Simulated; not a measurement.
# NbW (Cmmm): convergence test of the plane-wave cutoff in Python

How high a cutoff does NbW (Cmmm) need? A script is to give a convergence test of the plane-wave cutoff; the system is NbW (Cmmm).

Program: an electronic-structure code through its Python package. Level of theory: DFT PBEsol, plane waves, PAW. These are calculated values, not measurements.

### Step 1. The system

It takes space group Cmmm (No. 65, orthorhombic). The conventional cell has a = 3.235 Å, b = 4.547 Å, c = 4.598 Å, α = 90.00°, β = 90.00°, γ = 90.00°. Nb (site symmetry mmm) has 4 Nb at 2.79 Å and 4 W at 2.81 Å in its first shell of neighbours. W (site symmetry mmm) has 4 W at 2.79 Å and 4 Nb at 2.81 Å in its first shell of neighbours.

No structure file is read: the coordinates are typed or built in the script.

### Step 2. Script

run_ecut.py reads:

```python
"""Cutoff test for NbW."""

import logging
import sys
import warnings

import dft as az
import matplotlib.pyplot as plt
from pymatgen.core import Lattice, Structure
from pymatgen.io.ase import AseAtomsAdaptor

logging.basicConfig(stream=sys.stdout, format="[%(levelname)s] %(message)s")
logger = logging.getLogger("run")
logger.setLevel(logging.INFO)

warnings.simplefilter("ignore", az.DeckWarning)

pmg_structure = Structure(
    Lattice([(1.617429, -2.273627, 0.0), (1.617429, 2.273627, 0.0), (0.0, 0.0, 4.598495)]),
    ["Nb", "W"],
    [
        (0.0, 0.0, 0.0),
        (0.5, 0.5, 0.5),
    ],
)
system = az.Crystal.from_ase(AseAtomsAdaptor.get_atoms(pmg_structure))

base = (
    system.calculation()
    .functional("pbesol")
    .kpoints(11, 11, 7)
    .occupations("fermi_dirac")
    .forces()  # minus the gradient of the free energy
    .stress()
)

rows = []
for value in [250, 350, 450, 550]:
    r = base.basis(value).run().report
    rows.append((value, r["free_energy_ev"] / len(r["lattice"]["sites"]), r["n_iterations"], sum(r["stress_gpa"][i][i] for i in range(3)) / 3, max(abs(f) for row in r["forces_ev_ang"] for f in row), r["n_pw"]))

logger.info(" cutoff (eV)   F/atom (eV)    iterations       P (GPa)  max component (eV/A)   plane waves")
for row in rows:
    logger.info(f"{str(row[0]):>12s}  {row[1]:12.5f}  {row[2]:12d}  {row[3]:12.3f}  {row[4]:20.4f}  {row[5]:12d}")

# differences from the last row
for row in rows[:-1]:
    shift = 1000 * (row[1] - rows[-1][1])
    logger.info(f"{row[0]}: {shift:+.2f} meV/atom" + ("  (within 1 meV)" if abs(shift) < 1 else ""))
plt.figure(figsize=(4.5, 3))
plt.plot([str(row[0]) for row in rows], [1000 * (row[1] - rows[-1][1]) for row in rows], "o-")
plt.xlabel("cutoff (eV)")
plt.ylabel("F - F(last) (meV/atom)")
plt.tight_layout()
plt.savefig("ecut.png", dpi=100)
```

### Step 3. What the engine is handed

The package turns the script's settings into the engine's input (first run):

```yaml
crystal:
  lattice:
    - [1.617429, -2.273627, 0.0]
    - [1.617429, 2.273627, 0.0]
    - [0.0, 0.0, 4.598495]
  atoms:
    - { symbol: Nb, position: [0.0, 0.0, 0.0] }
    - { symbol: W, position: [0.5, 0.5, 0.5] }
basis:
  ecutwfc: 250.0
kpoints:
  mp_grid:
    grid: [11, 11, 7]
hamiltonian:
  xc: pbesol
scf:
  occupations:
    method: fermi_dirac
output:
  forces: true
  stress: true
```

### Step 4. Running it

Started as:

```bash
$ python run_ecut.py
```

The program printed:

```text
[INFO]  cutoff (eV)   F/atom (eV)    iterations       P (GPa)  max component (eV/A)   plane waves
[INFO]          250   -7375.64267             6        -6.218                0.0000           291
[INFO]          350   -7376.06299             6        -6.724                0.0000           501
[INFO]          450   -7376.06581             6        -6.742                0.0000           729
[INFO]          550   -7376.06610             6        -6.743                0.0000          1019
[INFO] 250: +423.43 meV/atom
[INFO] 350: +3.11 meV/atom
[INFO] 450: +0.29 meV/atom  (within 1 meV)
```

Wall time 18 s (1 thread of Arm Neoverse V1, shared host); peak memory 0.57 GiB.

### Step 5. What changed from run to run

The engine's inputs for the other runs:

Run 2, against run 1:

```diff
@@ -10 +10 @@
-  ecutwfc: 250.0
+  ecutwfc: 350.0
```

Run 3, against run 1:

```diff
@@ -10 +10 @@
-  ecutwfc: 250.0
+  ecutwfc: 450.0
```

Run 4, against run 1:

```diff
@@ -10 +10 @@
-  ecutwfc: 250.0
+  ecutwfc: 550.0
```

### Step 6. The runs side by side

One row for each of the 4 runs:

```
run  cutoff (eV)  energy from run 4 (meV/atom)  pressure (GPa)  SCF cycles  CPU time (s)
  1          250                        423.43           -6.22           6           2.4
  2          350                          3.11           -6.72           6           3.5
  3          450                          0.29           -6.74           6           4.1
  4          550                          0.00           -6.74           6           5.9
```

Energies are free energies F = E - TS of the smeared occupations. 

### Step 7. What came out

```
                              quantity           value
                         runs compared               4
       last run but one, from the last  +0.29 meV/atom
within 5 meV/atom of the last run from             350
```

**Reading.** Runs 1, 2: each has a cutoff under the recommended one; the sweep itself shows how far that matters. From 450 eV on it stays within 1 meV an atom of the value at 550 eV; the first row (250 eV) is off by 423.4 meV and the last but one by 0.29 meV. The energy falls steadily, as expected when plane waves are added. The pressure moves from -6.22 to -6.74 GPa (the program's stress holds a Pulay correction, so it settles early). The last run costs about 2.4 times the first. Notes:
- No spin polarisation was allowed.
- Forces vanish by symmetry here and test nothing.
- Pressure is positive in compression.
- Spin-orbit coupling, which matters for elements this heavy, is left out.
- This cell is a computed structure, which may not be the phase found in nature.
- Shifts are counted from the last row, which is itself no proven limit.
- The script silences the warnings on its input, which a real study should read.
